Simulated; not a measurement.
# ZrIr: stress in a strained cell

ZrIr is deformed so: equal xx and yy strain of +2 %. What stress and forces result, by LAPW, PAW and all-electron datasets made for the crystal?

Method: DFT PBEsol, scalar-relativistic.

**1. Starting point**

The structure is cubic, space group Pm-3m (No. 221). The conventional cell has a = 3.318 Å, b = 3.318 Å, c = 3.318 Å, α = 90.00°, β = 90.00°, γ = 90.00°. Zr (site symmetry m-3m) has 8 Ir at 2.87 Å as nearest neighbours. Ir (site symmetry m-3m) is surrounded by 8 Zr at 2.87 Å.

Structure file:

```cif
data_structure
_symmetry_space_group_name_H-M 'Pm-3m'
_symmetry_Int_Tables_number 221
_cell_length_a 3.3180
_cell_length_b 3.3180
_cell_length_c 3.3180
_cell_angle_alpha 90.000
_cell_angle_beta 90.000
_cell_angle_gamma 90.000
_cell_volume 36.53
loop_
_atom_site_label
_atom_site_type_symbol
_atom_site_symmetry_multiplicity
_atom_site_Wyckoff_symbol
_atom_site_fract_x
_atom_site_fract_y
_atom_site_fract_z
_atom_site_occupancy
Zr1 Zr 1 b 0.50000 0.50000 0.50000 1
Ir1 Ir 1 a 0.00000 0.00000 0.00000 1
```

The file gives the conventional cell by its symmetry; the runs use the cell typed in the input.

Atoms are numbered in the order of the input: Zr1, Ir2.

**2. After the deformation**

Space group Pm-3m before, P4/mmm after.

**3. LAPW, all electrons**

The input, input.yaml:

```yaml
crystal:
  lattice:
    - [3.38436, 0.0, 0.0]
    - [0.0, 3.38436, 0.0]
    - [0.0, 0.0, 3.318]
  atoms:
    - { symbol: Zr, position: [0.5, 0.5, 0.5] }
    - { symbol: Ir, position: [0.0, 0.0, 0.0] }
kpoints:
  mp_grid: { grid: [10, 10, 10] }
  band_path:
    path:
      - [0.0, 0.0, 0.0]
      - [0.0, 0.5, 0.0]
      - [0.5, 0.5, 0.0]
      - [0.0, 0.0, 0.0]
      - [0.0, 0.0, 0.5]
      - [0.0, 0.5, 0.5]
      - [0.5, 0.5, 0.5]
      - [0.0, 0.0, 0.5]
      - [0.0, 0.5, 0.0]
    npoints: 5
scf:
  occupations: { method: fermi_dirac, width: 0.05 }
hamiltonian:
  xc: pbesol
  pseudopotentials: { kind: all_electron, lapw: { basis_error: 0.00025 } }
output:
  forces: true
  stress: true
  eigenvalues: true
```

Launch:

```sh
$ dft run input.yaml --threads 1 --pin off --max-ram 3072MiB --backend cpu --events-out ev --progress --plain --runs-dir out
```

Output:

```text
LAPW: plane waves up to 8.167 Å⁻¹, error target 2.5e-4 eV per atom; small_component_spin mean_spin; Zr in spheres of 1.405 Å, 30 of its electrons in bands, Dirac shells []; Ir in spheres of 1.507 Å, 41 of its electrons in bands, Dirac shells []
Engine: dft
Pseudopotentials: kind: all_electron
Pseudopotential: Zr, LAPW, valence charge 30, Koelling and Harmon's equation, gaussian nucleus
Pseudopotential: Ir, LAPW, valence charge 41, Koelling and Harmon's equation, gaussian nucleus
Functional definition: PBEsol
  exchange = pbesol_x
  correlation = pbesol_c
Crystal: 2 atoms, lattice volume = 38.004 Å³
Basis set: ecut = 254.12275978897867 eV, 349 PW (Γ), exchange–correlation at level 2
Bands: 43, of which v1, the nominal top of the filled ones, is band 36 counted from 1 (35 counted from 0)
Symmetry: 16 space group operations
Space group: P4/mmm (ITA 123), of the structure as read, at distance tolerance 3.4e-5 Å
k-points: 126 of 1000
Non-local potential: Zr, projectors of the file, none
Non-local potential: Ir, projectors of the file, none
Initial density: superposition of atomic densities (chi_scale 0.1, normalization cell, long waves kept (reshape's long-wave potential 0.00 eV rms))
Initial wavefunctions: plane waves of lowest kinetic energy (no species holds an atomic orbital)
Functional: x = pbesol(κ = 0.804, μ = 0.12345679012345678), c = pbesol(β = 0.046)
iter 1 solved again at ethr=1.65e-3 eV; its pass at ethr=1.00e-1 eV (dr2=1.17e0 eV) is discarded
SCF iter   1: F=—  HF=-582763.450270 eV  |F-HF|=—  |Δ(HF+E_count)|=         —  Δρ=3.83e-2  dr2=1.17e0  ethr=1.65e-3  ⟨swp⟩=2.0  Hψ=32807  notcnv=0
preconditioner: auto → Kerker (q_TF=auto, 3.028 Å⁻¹)  [metal: Δε(μ)=0.029 eV  Ē_g=8.208 eV  σ=0.050 eV  W_gap=0.14  n_scr=18 (ndim 8)  ℏωp=21.7 eV  f_vac=0.000  D(μ)=1.89/eV (n_scr^D=18)]
iter 2 solved again at ethr=5.09e-5 eV; its pass at ethr=1.65e-3 eV (dr2=3.62e-2 eV) is discarded
SCF iter   2: F=—  HF=-582763.130805 eV  |F-HF|=—  |Δ(HF+E_count)|=   3.19e-1  Δρ=1.28e-2  dr2=3.62e-2  ethr=5.09e-5  ⟨swp⟩=2.0  Hψ=27228  notcnv=0
SCF iter   3: F=—  HF=-582763.122372 eV  |F-HF|=—  |Δ(HF+E_count)|=   8.43e-3  Δρ=2.20e-2  dr2=4.21e-1  ethr=5.09e-5  ⟨swp⟩=2.1  Hψ=16976  notcnv=0
SCF iter   4: F=—  HF=-582763.054369 eV  |F-HF|=—  |Δ(HF+E_count)|=   6.80e-2  Δρ=1.23e-2  dr2=1.33e-1  ethr=5.09e-5  ⟨swp⟩=2.0  Hψ=14956  notcnv=0
SCF iter   5: F=—  HF=-582763.036799 eV  |F-HF|=—  |Δ(HF+E_count)|=         —  Δρ=2.72e-3  dr2=5.47e-3  ethr=5.09e-5  ⟨swp⟩=2.0  Hψ=15425  notcnv=0
the basis was enlarged: its passes take 1.4 MiB over the memory plan, 1 of 1 planned eigensolver slots
SCF iter   6: F=—  HF=-582763.035286 eV  |F-HF|=—  |Δ(HF+E_count)|=   1.51e-3  Δρ=1.03e-3  dr2=2.99e-4  ethr=7.70e-6  ⟨swp⟩=2.0  Hψ=16081  notcnv=0
SCF iter   7: F=—  HF=-582763.035281 eV  |F-HF|=—  |Δ(HF+E_count)|=   4.59e-6  Δρ=6.14e-4  dr2=2.31e-4  ethr=4.22e-7  ⟨swp⟩=2.0  Hψ=16156  notcnv=0
SCF iter   8: F=—  HF=-582763.035265 eV  |F-HF|=—  |Δ(HF+E_count)|=   1.59e-5  Δρ=2.99e-4  dr2=6.30e-5  ethr=3.25e-7  ⟨swp⟩=2.0  Hψ=16156  notcnv=0
SCF iter   9: F=—  HF=-582763.035255 eV  |F-HF|=—  |Δ(HF+E_count)|=   9.99e-6  Δρ=4.30e-5  dr2=7.82e-7  ethr=8.87e-8  ⟨swp⟩=2.0  Hψ=16156  notcnv=0
SCF iter  10: F=—  HF=-582763.035255 eV  |F-HF|=—  |Δ(HF+E_count)|=   2.26e-8  Δρ=1.57e-5  dr2=1.34e-7  ethr=1.10e-9  ⟨swp⟩=2.0  Hψ=16156  notcnv=0
SCF iter  11: F=-582763.035255 eV  HF=-582763.035255 eV  |F-HF|=3.80e-8  |Δ(HF+E_count)|=   1.36e-8  Δρ=6.51e-6  dr2=2.96e-8  ethr=1.89e-10  ⟨swp⟩=2.0  Hψ=16156  notcnv=0
SCF 1 converged in 11 iterations: F = -582763.035255 eV  dr2 = 2.96e-8
NSCF: frozen V_eff on 41 k-points
SCF converged after 11 iterations
Free energy (F): -582763.035255 eV
Harris-Foulkes:  -582763.035255 eV  (|F-HF|=3.80e-8)
Internal energy: -582763.017677 eV  (E = F + TS)
E sigma→0 (E₀):  -582763.026466 eV
Entropy (-TS):   -0.017579 eV (-8.789 meV/atom)
Fermi energy:    21.420111 eV
--- Per-component energies (eV) ---
  E_band       = -7264.281394
  E_kinetic    = 649696.461634
  E_xc         = -12391.114182
  E_electrostatic = -1220068.365129  (all electrons and nuclei)
  E_smearing   = -0.017579  (= −TS)
  E_closure    = 0.000000  (closes the sum)
  E_atoms      = -582743.621353  (free atoms, spherical and without spin; not in F)
  Σ components = -582763.035255   (vs F -582763.035255, Δ=0.00e0)
  Basis errors (estimates in eV, not in F): energy 5.7e-5 per atom: plane waves 4.7e-5 (2.4e-5 summed), levels above the bands 5.6e-86, relativity 1.0e-8, radial functions 9.9e-6, core shells 1.4e-8; eigenvalues (radial functions only) 9.9e-7; not estimated: angular momenta, meshes, grids; target (lapw.basis_error) 2.5e-4; muffin-tin radii Zr 1.405 Å, Ir 1.507 Å
--- Forces (eV/Å), atoms counted from 1 ---
  atom   1  Zr    -0.00000000     0.00000000     0.00000000
  atom   2  Ir    -0.00000000     0.00000000     0.00000000
  max |Σ_I F_I| component: 2.48e-29 eV/Å
--- Stress (GPa, compression-positive) ---
      -14.882923      -0.000000       0.000000
       -0.000000     -14.882923      -0.000000
        0.000000      -0.000000     -14.300032
  P = ⅓ Tr σ = -14.6886 GPa (-146.886 kbar)
--- Band table (eV; the first three rows and the last of 126) ---
  k-point 0: bands = ["-377.5235", "-290.6527", "-290.6513", "-290.6513", "-263.2302", "-263.2300", "-263.2099", "-263.2054", "-263.2054", "-148.0869", "-148.0866", "-148.0807", "-148.0807", "-148.0788", "-70.6846", "-35.1012", "-35.1012", "-35.1012", "-35.0893", "-35.0893", "-35.0862", "-35.0726", "-27.9441", "-27.5176", "-27.5161", "-27.5161", "-5.8296", "-5.8296", "-5.8018", "13.4635", "16.3826", "16.4043", "19.0817", "19.2225", "19.2225", "22.5488", "22.7895", "25.4385", "25.4385", "25.4520", "28.2380", "28.2380", "28.7289"]
  k-point 1: bands = ["-377.5235", "-290.6527", "-290.6513", "-290.6513", "-263.2302", "-263.2300", "-263.2099", "-263.2054", "-263.2054", "-148.0869", "-148.0866", "-148.0807", "-148.0807", "-148.0788", "-70.6845", "-35.1013", "-35.1012", "-35.1012", "-35.0893", "-35.0893", "-35.0862", "-35.0726", "-27.9486", "-27.5157", "-27.5157", "-27.5140", "-5.8426", "-5.8276", "-5.8276", "13.6621", "16.4723", "16.5496", "19.1360", "19.1900", "19.1900", "22.5805", "22.6387", "24.7483", "24.7483", "25.3264", "28.0155", "29.1431", "29.1431"]
  k-point 2: bands = ["-377.5235", "-290.6527", "-290.6513", "-290.6513", "-263.2302", "-263.2300", "-263.2099", "-263.2054", "-263.2054", "-148.0869", "-148.0866", "-148.0807", "-148.0807", "-148.0788", "-70.6842", "-35.1014", "-35.1012", "-35.1012", "-35.0892", "-35.0892", "-35.0862", "-35.0726", "-27.9602", "-27.5147", "-27.5147", "-27.5046", "-5.9481", "-5.8222", "-5.8222", "14.2307", "16.7326", "16.9333", "19.1138", "19.1138", "19.2866", "22.0224", "22.8051", "23.6434", "23.6434", "24.9945", "26.6775", "30.8933", "30.8933"]
  k-point 125: bands = ["-377.5235", "-290.6527", "-290.6513", "-290.6513", "-263.2302", "-263.2300", "-263.2099", "-263.2054", "-263.2054", "-148.0869", "-148.0866", "-148.0807", "-148.0807", "-148.0788", "-70.6820", "-35.1016", "-35.1014", "-35.1014", "-35.0891", "-35.0891", "-35.0861", "-35.0728", "-27.8638", "-27.5557", "-27.5438", "-27.5438", "-6.1320", "-6.0898", "-6.0898", "18.0013", "18.0013", "18.0763", "19.0901", "19.0901", "19.1828", "20.7749", "20.8619", "23.9871", "25.6432", "25.7893", "30.4009", "30.5042", "30.5042"]
```

It took 64 s on 1 thread of Intel Xeon Platinum 8375C at 2.90GHz (Ice Lake), shared host; peak memory 0.74 GiB.

In short: pressure -14.69 GPa; no gap.

**4. PAW with frozen cores**

The input, input.yaml:

```yaml
crystal:
  lattice:
    - [3.38436, 0.0, 0.0]
    - [0.0, 3.38436, 0.0]
    - [0.0, 0.0, 3.318]
  atoms:
    - { symbol: Zr, position: [0.5, 0.5, 0.5] }
    - { symbol: Ir, position: [0.0, 0.0, 0.0] }
kpoints:
  mp_grid: { grid: [10, 10, 10] }
scf:
  occupations: { method: fermi_dirac, width: 0.05 }
hamiltonian:
  xc: pbesol
  pseudopotentials: { kind: paw }
output:
  forces: true
  stress: true
  eigenvalues: true
  efg: { contact_densities: true }
  write_density: true
  write_potential: true
  elf: true
  volumetric_format: npy
```

Launch:

```sh
$ dft run input.yaml --threads 1 --pin off --max-ram 3072MiB --backend cpu --events-out ev --progress --plain --runs-dir out
```

Output:

```text
Zr, Ir: output.efg is read without spin–orbit coupling, which moves field gradients at and beside such atoms by some per cent and up to a factor of two; PAW files take it under magnetization.noncollinear and magnetization.spin_orbit
[... 1 set-up line as earlier in the session ...]
Pseudopotentials: kind: paw
Pseudopotential: Zr, paw, valence charge 12, recommended cutoff 420 eV (normal)
Pseudopotential: Ir, paw, valence charge 17, recommended cutoff 420 eV (normal)
[... 3 set-up lines as earlier in the session ...]
Crystal: 2 atoms, lattice volume = 38.004 Å³
Basis set: ecut = 420 eV, 739 PW (Γ), exchange–correlation on 48×48×48 points (8 copies of the dense FFT grid, shifted against one another)
Bands: 19, of which v1, the nominal top of the filled ones, is band 15 counted from 1 (14 counted from 0)
[... 2 set-up lines as earlier in the session ...]
k-points: 126 of 1000
Non-local potential: Zr, projectors of the file, l = 0: 3, l = 1: 2, l = 2: 2, l = 3: 2
Non-local potential: Ir, projectors of the file, l = 0: 3, l = 1: 2, l = 2: 2, l = 3: 1
PAW form: soft (Blöchl's): semilocal exchange-correlation on the pseudo side does not see the compensation charge
PAW frozen core: Zr, regenerated for the run's functional, and the local potential with it (the file was generated under x = pbe(κ = 0.804, μ = 0.2195149727645171), c = pbe(β = 0.06672455060314922))
PAW frozen core: Ir, regenerated for the run's functional, and the local potential with it (the file was generated under x = pbe(κ = 0.804, μ = 0.2195149727645171), c = pbe(β = 0.06672455060314922))
PAW one-centre angular grid: Zr, 590 points (default); XC on 64 Gauss nodes
PAW one-centre angular grid: Ir, 590 points (default); XC on 64 Gauss nodes
Initial density: superposition of atomic densities (neutral atoms: chi_scale 0, normalization atom), corrected by the library's trained network
Initial wavefunctions: pseudopotential atomic-orbital guess
[... 1 set-up line as earlier in the session ...]
SCF iter   1: F=—  HF=-15929.051686 eV  |F-HF|=—  |Δ(HF+E_count)|=         —  Δρ=5.66e-3  dr2=4.79e-3  ethr=1.77e-3  ⟨swp⟩=4.1  Hψ=9494  notcnv=0
preconditioner: auto → none  [metal: Δε(μ)=0.010 eV  Ē_g=5.199 eV  σ=0.050 eV  W_gap=0.05  n_scr=6 (ndim 8)  ℏωp=21.7 eV  f_vac=0.000  D(μ)=2.17/eV (n_scr^D=18)  sad-step TF]
SCF iter   2: F=—  HF=-15929.051387 eV  |F-HF|=—  |Δ(HF+E_count)|=   2.99e-4  Δρ=3.14e-3  dr2=1.53e-3  ethr=1.65e-5  ⟨swp⟩=2.3  Hψ=4028  notcnv=0
SCF iter   3: F=—  HF=-15929.050941 eV  |F-HF|=—  |Δ(HF+E_count)|=   4.45e-4  Δρ=1.86e-4  dr2=7.96e-6  ethr=5.27e-6  ⟨swp⟩=2.4  Hψ=3709  notcnv=0
SCF iter   4: F=—  HF=-15929.050930 eV  |F-HF|=—  |Δ(HF+E_count)|=   1.15e-5  Δρ=5.93e-5  dr2=1.22e-6  ethr=2.75e-8  ⟨swp⟩=2.6  Hψ=4152  notcnv=0
iter 5 did not close the SCF: its close was put off for the readings that it lacked (scf_convergence_deferred on its scf_iter line)
SCF iter   5: F=-15929.050930 eV  HF=-15929.050930 eV  |F-HF|=2.36e-8  |Δ(HF+E_count)|=   3.64e-7  Δρ=9.71e-6  dr2=3.45e-8  ethr=4.20e-9  ⟨swp⟩=2.2  Hψ=3669  notcnv=0
SCF iter   6: F=-15929.050930 eV  HF=-15929.050930 eV  |F-HF|=4.73e-11  |Δ(HF+E_count)|=   1.17e-8  Δρ=1.70e-6  dr2=3.48e-10  ethr=1.19e-10  ⟨swp⟩=4.6  Hψ=13000  notcnv=0
SCF 1 converged in 6 iterations: F = -15929.050930 eV  dr2 = 3.48e-10
SCF converged after 6 iterations
Free energy (F): -15929.050930 eV
Harris-Foulkes:  -15929.050930 eV  (|F-HF|=4.73e-11)
Internal energy: -15929.033352 eV  (E = F + TS)
E sigma→0 (E₀):  -15929.042141 eV
Entropy (-TS):   -0.017577 eV (-8.789 meV/atom)
Fermi energy:    18.036608 eV
--- Per-component energies (eV) ---
  E_band       = -259.172632
  E_kinetic    = 952.264561
  E_local      = -2022.294280  (includes V_loc(G=0)·N_el)
  E_nonlocal   = 157.440687
  E_hartree    = 728.862846
  E_xc         = -425.633261
  E_vxc        = -488.245377  (∫ρ·V_xc dr)
  E_paw        = -11988.580574  (= ΣΔE_a)
  E_vpaw       = -316.063983  (= ΣTr[D̂ρ^β])
  E_aug_tail   = 0.000083  (compensation charges beyond the density's cutoff)
  E_ewald      = -3331.524419
  E_core_change = 0.431005  (= ΣΔE_core)
  E_smearing   = -0.017577  (= −TS)
  E_closure    = 0.000000  (closes the sum)
  Σ components = -15929.050930   (vs F -15929.050930, Δ=0.00e0)
--- Forces (eV/Å), atoms counted from 1 ---
  atom   1  Zr     0.00000000    -0.00000000    -0.00000000
  atom   2  Ir     0.00000000     0.00000000     0.00000000
  max |Σ_I F_I| component: 2.41e-29 eV/Å
--- Stress (GPa, compression-positive) ---
      -14.885712      -0.000000       0.000000
       -0.000000     -14.885712      -0.000000
        0.000000      -0.000000     -14.300208
  P = ⅓ Tr σ = -14.6905 GPa (-146.905 kbar)
--- PAW observables at the nuclei: V_zz in 10²¹ V/m², potentials from the cell's mean, atoms counted from 1 ---
  atom   1  Zr V_zz =    +0.374460   η = 0.0000   by run symmetry: allowed
            electrostatic potential = -5933.224500 V   contact ρ = 489723.659646 e/Å³
  atom   2  Ir V_zz =    -1.238318   η = 0.0000   by run symmetry: allowed
            electrostatic potential = -15788.379814 V   contact ρ = 11152208.814829 e/Å³
--- Band table (eV; the first three rows and the last of 126) ---
  k-point 0: bands = ["-74.0638", "-31.3299", "-30.9001", "-30.8986", "-30.8986", "-9.2145", "-9.2145", "-9.1867", "10.0786", "12.9988", "13.0205", "15.6985", "15.8394", "15.8394", "19.1648", "19.4056", "22.0537", "22.0537", "22.0673"]
  k-point 1: bands = ["-74.0637", "-31.3343", "-30.8982", "-30.8982", "-30.8966", "-9.2276", "-9.2125", "-9.2125", "10.2773", "13.0886", "13.1658", "15.7528", "15.8069", "15.8069", "19.1966", "19.2546", "21.3639", "21.3639", "21.9418"]
  k-point 2: bands = ["-74.0634", "-31.3458", "-30.8971", "-30.8971", "-30.8873", "-9.3331", "-9.2071", "-9.2071", "10.8461", "13.3489", "13.5496", "15.7307", "15.7307", "15.9035", "18.6385", "19.4212", "20.2593", "20.2593", "21.6099"]
  k-point 125: bands = ["-74.0613", "-31.2497", "-30.9383", "-30.9263", "-30.9263", "-9.5167", "-9.4745", "-9.4745", "14.6181", "14.6181", "14.6931", "15.7063", "15.7063", "15.7991", "17.3916", "17.4785", "20.6027", "22.2578", "22.4039"]
```

It took 6.8 s on 1 thread of Intel Xeon Platinum 8375C at 2.90GHz (Ice Lake), shared host; peak memory 0.5 GiB.

This run gives: pressure -14.69 GPa; no gap; Vzz Zr1 0.37 (η = 0.00), Ir2 -1.24 (η = 0.00) (10²¹ V/m²).

Density in a lattice plane of the grid's cell (edges 3.38 and 3.32 Å, at 0.000 of the third edge), which holds Ir.

Ten even steps from ' ' (0.14 e/Å³) to '@' (9.01 e/Å³):
```
@@@@@@##++--..                      ..--++##@@@@
@@%%##**==::..                      ..::==**##%%
****++==::..                          ..::==++**
==----::..                              ..::----
........                                  ......
                                                
                                                
                                                
                                                
                                                
                                                
                                                
                                                
                                                
........                                  ......
==----::..                              ..::----
****++==::..                          ..::==++**
@@%%##**==::..                      ..::==**##%%
@@@@@@##++--..                      ..--++##@@@@
@@@@@@%%++--..                      ..--++%%@@@@
```
Columns run along the first of these edges and rows up along the second, over one cell in 24 and 20 even steps from the bottom left corner. Atoms in the plane (fractional): Ir at (0.00, 0.00).

ELF in the same plane.

Ten even steps from ' ' (0.21) to '@' (0.66):
```
==**%%@@@@##==......::::::::::......==##@@@@%%**
%%%%@@@@%%**==....::::::::::::::....==**%%@@@@%%
@@@@@@%%##++--::::::----------::::::--++##%%@@@@
%%####**++--::::------------------::::--++**####
======----::::----------------------::::----====
........::::----------::::::----------::::......
  ......::----==----::::..::::----==----::......
....::::----------::....  ....::----------::::..
::::::----------::..          ..::----------::::
::::::----------::..          ..::----------::::
::::::----------::..          ..::----------::::
....::::----------::....  ....::----------::::..
  ......::----==----::::..::::----==----::......
........::::----------::::::----------::::......
======----::::----------------------::::----====
%%####**++--::::------------------::::--++**####
@@@@@@%%##++--::::::----------::::::--++##%%@@@@
%%%%@@@@%%**==....::::::::::::::....==**%%@@@@%%
==**%%@@@@##==......::::::::::......==##@@@@%%**
..==**@@@@##==........::::::........==##@@@@**==
```
Columns run along the first of these edges and rows up along the second, over one cell in 24 and 20 even steps from the bottom left corner. Atoms in the plane (fractional): Ir at (0.00, 0.00).

Both are smooth fields of the valence electrons: close to the nuclei they are not physical.

(Continued in part 2 of 2.)
